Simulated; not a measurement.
# SiO2: a closer look at a trial structure, part 2 of 2

Aim: for this structure of SiO2, compute bands, density of states and charges and repeat the electronic structure at other levels of theory.

DFT PBE+D3(BJ), scalar-relativistic, plane waves, PAW.

## Step 3: The same geometry with LDA

Contents of input.yaml:

```yaml
crystal:
  lattice:
    - [2.6870727394, 0.0, 0.0]
    - [-1.3435363697, 2.3271959165, 0.0]
    - [0.0, 0.0, 37.3247986914]
  atoms:
    - { symbol: Si, position: [-1.337e-07, -2.674e-07, 0.2153138382] }
    - { symbol: Si, position: [-1.337e-07, -2.674e-07, 0.3473147823] }
    - { symbol: O, position: [0.3333365205, 0.6666730409, 0.2398710084] }
    - { symbol: O, position: [0.6666636133, 0.3333272266, 0.1907257528] }
    - { symbol: O, position: [0.6666636133, 0.3333272266, 0.3719028678] }
    - { symbol: O, position: [0.3333365205, 0.6666730409, 0.3227576122] }
  periodic: [true, true, false]
basis:
  ecutwfc: 420
kpoints:
  mp_grid: { grid: [12, 12, 1] }
  band_path:
    path:
      - [0.0, 0.0, 0.0]
      - [0.49999012, 1.318e-05, 0.0]
      - [0.33332674, 0.3333531, 0.0]
      - [0.0, 0.0, 0.0]
    npoints: 14
hamiltonian:
  xc: lda
scf:
  occupations: { method: gaussian, width: 0.02 }
  n_extra_bands: 15
output:
  forces: true
  stress: true
  eigenvalues: true
  populations: true
  dos: { projected: true, de: 0.02, nscf_kmesh: { grid: [18, 18, 1] } }
  bader: true
```

Started as:

```bash
$ dft run input.yaml --threads 1 --pin off --max-ram 2560MiB --backend cpu --events-out ev --progress --plain --runs-dir out
```

The log of the run:

```text
Warning: 8 symmetry operations that the atoms keep within the bar at which the run's group was sought (crystal.symmetry.tolerance 1.0e-5, or twice it) were not taken beside the 4 unitary ones that the detection took (of a slab, those that keep its plane). If the more symmetric cell is meant, write the vectors of crystal.lattice to more decimals, or, with the positions in fractional coordinates, give it by lengths and angles (which lays the cell in the standard orientation, to which the deck's other Cartesian keys then refer), with the lengths that are meant to be equal typed equal, the angles likewise, and each angle that the symmetry fixes typed at its exact value (of a frozen-density pass: in the run whose state it reads). The detection then takes those 8 too, where the atoms keep them as a group. The lattice (crystal.lattice as typed, or as saved on a frozen-density pass laid at its state's geometry) misses each of them by more than the tolerance, the farthest off changing a squared length by the fraction 9.1e-5. The run does not impose them: its cell is that one, or, where this deck is also told that its lattice was moved onto its group, that cell laid onto the operations that were taken. If the cell is strained on purpose, what lies past the tolerance is rightly left out.
Warning: RAYON_NUM_THREADS=1 ignored (pool sized by the plan → 1); use --threads N
scf.n_extra_bands = 15 over 16 filled bands (N_el = 32.0): the run solves 31 bands
Engine: dft, x86_64-unknown-linux-gnu
Pseudopotentials: kind: paw
Pseudopotential: Si, paw, valence charge 4, recommended cutoff 420 eV (normal), Si.paw
Pseudopotential: O, paw, valence charge 6, recommended cutoff 420 eV (normal), O.paw
Functional definition: SPW92
  exchange = slater_x
  correlation = pw_c
Crystal: 6 atoms, lattice volume = 233.405 Å³
Basis set: ecut = 420 eV, 4631 PW (Γ)
Bands: 31, of which v1, the nominal top of the filled ones, is band 16 counted from 1 (15 counted from 0)
Symmetry: 4 space group operations
Space group: Amm2 (ITA 38), of the structure as read, at distance tolerance 6.2e-5 Å
k-points: 43 of 144 (time reversal used)
Non-local potential: Si, projectors of the file, l = 0: 2, l = 1: 2, l = 2: 2
Non-local potential: O, projectors of the file, l = 0: 2, l = 1: 2, l = 2: 1
PAW form: soft (Blöchl's): semilocal exchange-correlation on the pseudo side does not see the compensation charge
PAW frozen core: Si, regenerated for the run's functional, and the local potential with it (the file was generated under x = pbe(κ = 0.804, μ = 0.2195149727645171), c = pbe(β = 0.06672455060314922))
PAW frozen core: O, regenerated for the run's functional, and the local potential with it (the file was generated under x = pbe(κ = 0.804, μ = 0.2195149727645171), c = pbe(β = 0.06672455060314922))
PAW one-centre angular grid: Si, 110 points (default); XC on 64 Gauss nodes
PAW one-centre angular grid: O, 110 points (default); XC on 64 Gauss nodes
Initial density: superposition of atomic densities (neutral atoms: chi_scale 0, normalization atom), corrected by the library's trained network
Initial wavefunctions: pseudopotential atomic-orbital guess
Functional: x = slater, c = lda
SCF iter   1: F=—  HF=-3444.053893 eV  |F-HF|=—  |Δ(HF+E_count)|=         —  Δρ=7.54e-3  dr2=1.22e-1  ethr=1.77e-3  ⟨swp⟩=14.6  Hψ=13548  notcnv=0  defer=94
preconditioner: auto → Resta (q_TF=auto, 1.959 Å⁻¹)  ε∞=1.5  [insulator: Δε(μ)=6.255 eV  Ē_g=19.196 eV  σ=0.020 eV  W_gap=1.00  n_scr=22 (ndim 8)  ℏωp=13.7 eV  f_vac=0.740  D(μ)=0.00/eV (n_scr^D=0)  ε∞_Penn≈1.5  vacuum switching on, ρ_ref=2.7e-2 e/Å³]
SCF iter   2: F=—  HF=-3444.018609 eV  |F-HF|=—  |Δ(HF+E_count)|=   3.53e-2  Δρ=2.55e-3  dr2=7.82e-3  ethr=3.81e-4  ⟨swp⟩=3.9  Hψ=3203  notcnv=0  defer=404
SCF iter   3: F=—  HF=-3444.016524 eV  |F-HF|=—  |Δ(HF+E_count)|=   2.09e-3  Δρ=9.72e-4  dr2=1.44e-3  ethr=2.44e-5  ⟨swp⟩=3.5  Hψ=2520  notcnv=0  defer=405
SCF iter   4: F=—  HF=-3444.016500 eV  |F-HF|=—  |Δ(HF+E_count)|=   2.33e-5  Δρ=5.95e-4  dr2=8.67e-4  ethr=4.50e-6  ⟨swp⟩=3.5  Hψ=2365  notcnv=0  defer=405
SCF iter   5: F=—  HF=-3444.016340 eV  |F-HF|=—  |Δ(HF+E_count)|=   1.60e-4  Δρ=7.00e-5  dr2=7.24e-6  ethr=2.71e-6  ⟨swp⟩=3.7  Hψ=2096  notcnv=0  defer=405
SCF iter   6: F=—  HF=-3444.016314 eV  |F-HF|=—  |Δ(HF+E_count)|=   2.56e-5  Δρ=1.67e-5  dr2=4.29e-7  ethr=2.26e-8  ⟨swp⟩=3.5  Hψ=2782  notcnv=0  defer=405
SCF iter   7: F=-3444.016315 eV  HF=-3444.016315 eV  |F-HF|=2.84e-9  |Δ(HF+E_count)|=   2.06e-7  Δρ=4.65e-6  dr2=2.45e-8  ethr=3.13e-10  ⟨swp⟩=24.1  Hψ=13546  notcnv=0
SCF 1 converged in 7 iterations: F = -3444.016315 eV  dr2 = 2.45e-8
NSCF: frozen V_eff on 43 k-points
NSCF: frozen V_eff on 91 k-points
SCF converged after 7 iterations
Free energy (F): -3444.016315 eV
Harris-Foulkes:  -3444.016315 eV  (|F-HF|=2.84e-9)
Internal energy: -3444.016315 eV  (E = F + TS)
E sigma→0 (E₀):  -3444.016315 eV
Fermi energy:    -5.992684 eV
--- Per-component energies (eV) ---
  E_band       = -518.731887
  E_kinetic    = 804.020024
  E_local      = -95275.745997  (includes V_loc(G=0)·N_el)
  E_nonlocal   = 245.629938
  E_hartree    = 47168.958081
  E_xc         = -405.210901
  E_vxc        = -474.999630  (∫ρ·V_xc dr)
  E_paw        = -1562.776718  (= ΣΔE_a)
  E_vpaw       = -155.552557  (= ΣTr[D̂ρ^β])
  E_aug_tail   = 0.010328  (compensation charges beyond the density's cutoff)
  E_ewald      = 45580.542584
  E_core_change = 0.556347  (= ΣΔE_core)
  E_smearing   = -0.000000  (= −TS)
  E_closure    = 0.000000  (closes the sum)
  Σ components = -3444.016315   (vs F -3444.016315, Δ=0.00e0)
--- Forces (eV/Å), atoms counted from 1 ---
  atom   1  Si    -0.00000000     0.00001649    -0.03336383
  atom   2  Si    -0.00000000     0.00001649     0.03336383
  atom   3  O      0.00000000    -0.00004117    -0.66055384
  atom   4  O      0.00000000     0.00002108     0.68246480
  atom   5  O      0.00000000     0.00002108    -0.68246480
  atom   6  O      0.00000000    -0.00004117     0.66055384
  max |Σ_I F_I| component: 7.19e-6 eV/Å
--- 2D stress c σ (N/m, compression-positive) ---
       -8.159992       0.000000       0.000000
        0.000000      -8.177928       0.000000
        0.000000       0.000000       0.000000
  P = ½ c Tr σ = -8.1690 N/m
--- Band table (eV; the first three rows and the last of 43) ---
  k-point 0: bands = ["-30.2045", "-30.1880", "-26.3575", "-26.3119", "-14.0020", "-13.6542", "-11.2610", "-11.2606", "-11.2519", "-11.2515", "-10.1940", "-10.1939", "-10.1838", "-10.1833", "-10.1832", "-9.6917", "-2.7991", "-2.3709", "-0.9524 (-0.9524°)", "-0.8529 (-0.8528°)", "-0.1729 (-0.1876°?)", "-0.1530 (-0.1701°?)", "0.5632", "0.5775", "1.8823", "1.9165", "2.5907", "3.8032", "3.8208", "3.9990", "4.0004"]
  k-point 1: bands = ["-30.0806", "-30.0641", "-26.3049", "-26.2605", "-13.9385", "-13.6075", "-11.9984", "-11.9390", "-11.4430", "-11.4341", "-10.6092", "-10.5632", "-10.1768", "-10.1653", "-9.8709", "-9.4564", "-2.3556", "-1.9538", "-0.6143 (-0.6143°)", "-0.4862 (-0.4862°)", "0.0234 (0.0090°?)", "0.0378 (0.0215°?)", "0.7466", "0.7578", "2.0511", "2.0784", "2.3970", "3.6169", "3.7236", "4.0844", "4.2315"]
  k-point 2: bands = ["-29.7180", "-29.7017", "-26.1667", "-26.1257", "-13.8530", "-13.6278", "-13.3400", "-13.2333", "-11.8552", "-11.8459", "-11.4796", "-11.3653", "-10.2031", "-10.1901", "-9.5976", "-9.2352", "-1.3917", "-1.0747 (-1.0747°)", "0.0182 (0.0181°)", "0.2041 (0.2037°)", "0.6000 (0.5882°?)", "0.6553 (0.6393°?)", "1.2819", "1.2939", "2.0576", "2.5158", "2.5544", "3.3527", "3.8398", "4.5196", "4.7314"]
  k-point 42: bands = ["-27.4937", "-27.4783", "-25.9771", "-25.9553", "-16.5340", "-16.5101", "-15.4813", "-15.4186", "-13.9855", "-13.9193", "-12.3819", "-12.3414", "-10.7626", "-10.5420", "-9.6251", "-9.4125", "0.7141", "0.7705", "2.5586", "3.1442", "3.3102 (3.3102°)", "3.9319 (3.9319°)", "4.2063 (4.2063°)", "4.5468 (4.5468°)", "4.6605 (4.6604°)", "4.6803 (4.6798°)", "4.8607 (4.8595°)", "5.4096", "5.4782", "5.9007", "5.9768"]
  ° read free of the cell's end (the report's vacuum.weakly_bound_levels)
  °? not known for the slab's own: over its row's bound_up_to_ev there, or no deeper under its free states than its continued_xc_part_ev in size
--- Löwdin populations: 6 sites ---
  site symbol       q [e]
     0     Si      2.4057
     1     Si      2.4057
     2      O      6.6798
     3      O      6.6808
     4      O      6.6808
     5      O      6.6798
  spilling = 0.014603 (of n_electrons = 32.000000)
--- Bader charges: 6 sites ---
  site symbol  charge [e]  shift [e]
     0     Si      3.2032     0.0122
     1     Si      3.2032     0.0122
     2      O     -1.6019     0.0061
     3      O     -1.6013     0.0061
     4      O     -1.6014     0.0061
     5      O     -1.6019     0.0061
  estimated error of the sums over rays = 6.7e-4 e
```

It took 3.1 min on 1 thread of Intel Xeon Platinum 8259CL at 2.50GHz (Skylake/Cascade Lake), shared host; peak memory 0.75 GiB.

Site by site:

```
atom  Löwdin electrons  Bader charge (e)  Bader volume (Å³)
 Si1              2.41             +3.20                2.8
 Si2              2.41             +3.20                2.8
  O3              6.68             -1.60               14.0
  O4              6.68             -1.60               14.0
  O5              6.68             -1.60               14.0
  O6              6.68             -1.60               14.0
```

The Löwdin counts miss 0.47 of the 32 electrons, which the atomic orbitals do not span, so they are no charges.

From bands.tsv, the levels nearest the gap at the path's corners, in eV from the valence-band top:

```tsv
point	band 13	band 14	band 15	band 16	band 17	band 18	band 19	band 20
Γ	-1.01	-1.01	-1.01	-0.52	6.38	6.80	8.22	8.32
M	-1.46	-1.44	-1.09	-0.84	7.73	7.83	10.03	10.37
K	-0.96	-0.78	-0.75	-0.59	10.33	10.40	13.07	13.59
Γ	-1.01	-1.01	-1.01	-0.52	6.38	6.80	8.22	8.32
```

Highest filled and lowest empty level along the path:

```
distance (1/Å)  highest filled (eV)  lowest empty (eV)
          0.00                -0.52               6.38
          0.39                -0.10               7.49
          0.77                -0.13               8.54
          1.16                -0.65               7.85
          1.46                -0.79               7.87
          1.68                -0.57               8.83
          1.91                -0.50               9.94
          2.13                -0.59              10.33
          2.57                -0.19               9.81
          3.02                 0.00               8.84
          3.47                -0.28               6.81
```

Counts of states by energy window (eV from the valence-band top), total and by projection:

| from | to | total | Si 3s | Si 3p | O 2s | O 2p |
| --- | --- | --- | --- | --- | --- | --- |
| -6 | -5 | 2.61 | 0.11 | 0.41 | 0.24 | 1.81 |
| -5 | -4 | 2.76 | 0.08 | 0.30 | 0.28 | 2.06 |
| -4 | -3 | 2.49 | 0.02 | 0.35 | 0.06 | 2.02 |
| -3 | -2 | 3.35 | 0.02 | 0.20 | 0.08 | 2.97 |
| -2 | -1 | 4.45 | 0.01 | 0.08 | 0.04 | 4.23 |
| -1 | 0 | 4.02 | 0.01 | 0.02 | 0.04 | 3.89 |
| 0 | 1 | 0.12 | 0.00 | 0.00 | 0.00 | 0.12 |
| 1 | 2 | 0.00 | 0.00 | 0.00 | 0.00 | 0.00 |
| 2 | 3 | 0.00 | 0.00 | 0.00 | 0.00 | 0.00 |
| 3 | 4 | 0.00 | 0.00 | 0.00 | 0.00 | 0.00 |
| 4 | 5 | 0.00 | 0.00 | 0.00 | 0.00 | 0.00 |
| 5 | 6 | 0.00 | 0.00 | 0.00 | 0.00 | 0.00 |
| 6 | 7 | 0.09 | 0.04 | 0.00 | 0.02 | 0.01 |
| 7 | 8 | 0.52 | 0.23 | 0.03 | 0.09 | 0.10 |
| 8 | 9 | 2.16 | 0.91 | 0.20 | 0.20 | 0.47 |
| 9 | 10 | 2.98 | 0.71 | 0.69 | 0.23 | 0.46 |
| 10 | 11 | 2.97 | 0.17 | 1.06 | 0.27 | 0.25 |

Below -6 eV lie 12 or so more states.

## Step 4: The levels side by side

```
     level  gap (eV)  pressure (GPa)  CPU time  against the first
PBE+D3(BJ)      6.46             n/a   3.4 min                × 1
       LDA      6.37             n/a   3.1 min             × 0.92
```

All at the geometry relaxed with the first.

## Step 5: Outcome

The summary covers parts 1 to 2.

```
           quantity                          value
                gap  6.46 eV, indirect on the path
      Bader charges            Si +3.24, O -1.62 e
          gap (LDA)  6.38 eV, indirect on the path
Bader charges (LDA)            Si +3.20, O -1.60 e
```

**Reading.** The gap is 6.46 eV, with the valence top between K and Γ and the conduction bottom at Γ on the path. Of the projected weight, the top eV of the valence band is O 2p (98 %), and the lowest eV of the conduction band Si 3s (51 %) and O 2s (28 %). The charge transfer is large (3.2 e by Bader), and the ELF peak of 0.86 on the O–Si line shows directed, polar covalent bonding. The gap runs from 6.37 eV with LDA to 6.46 eV with PBE+D3(BJ).
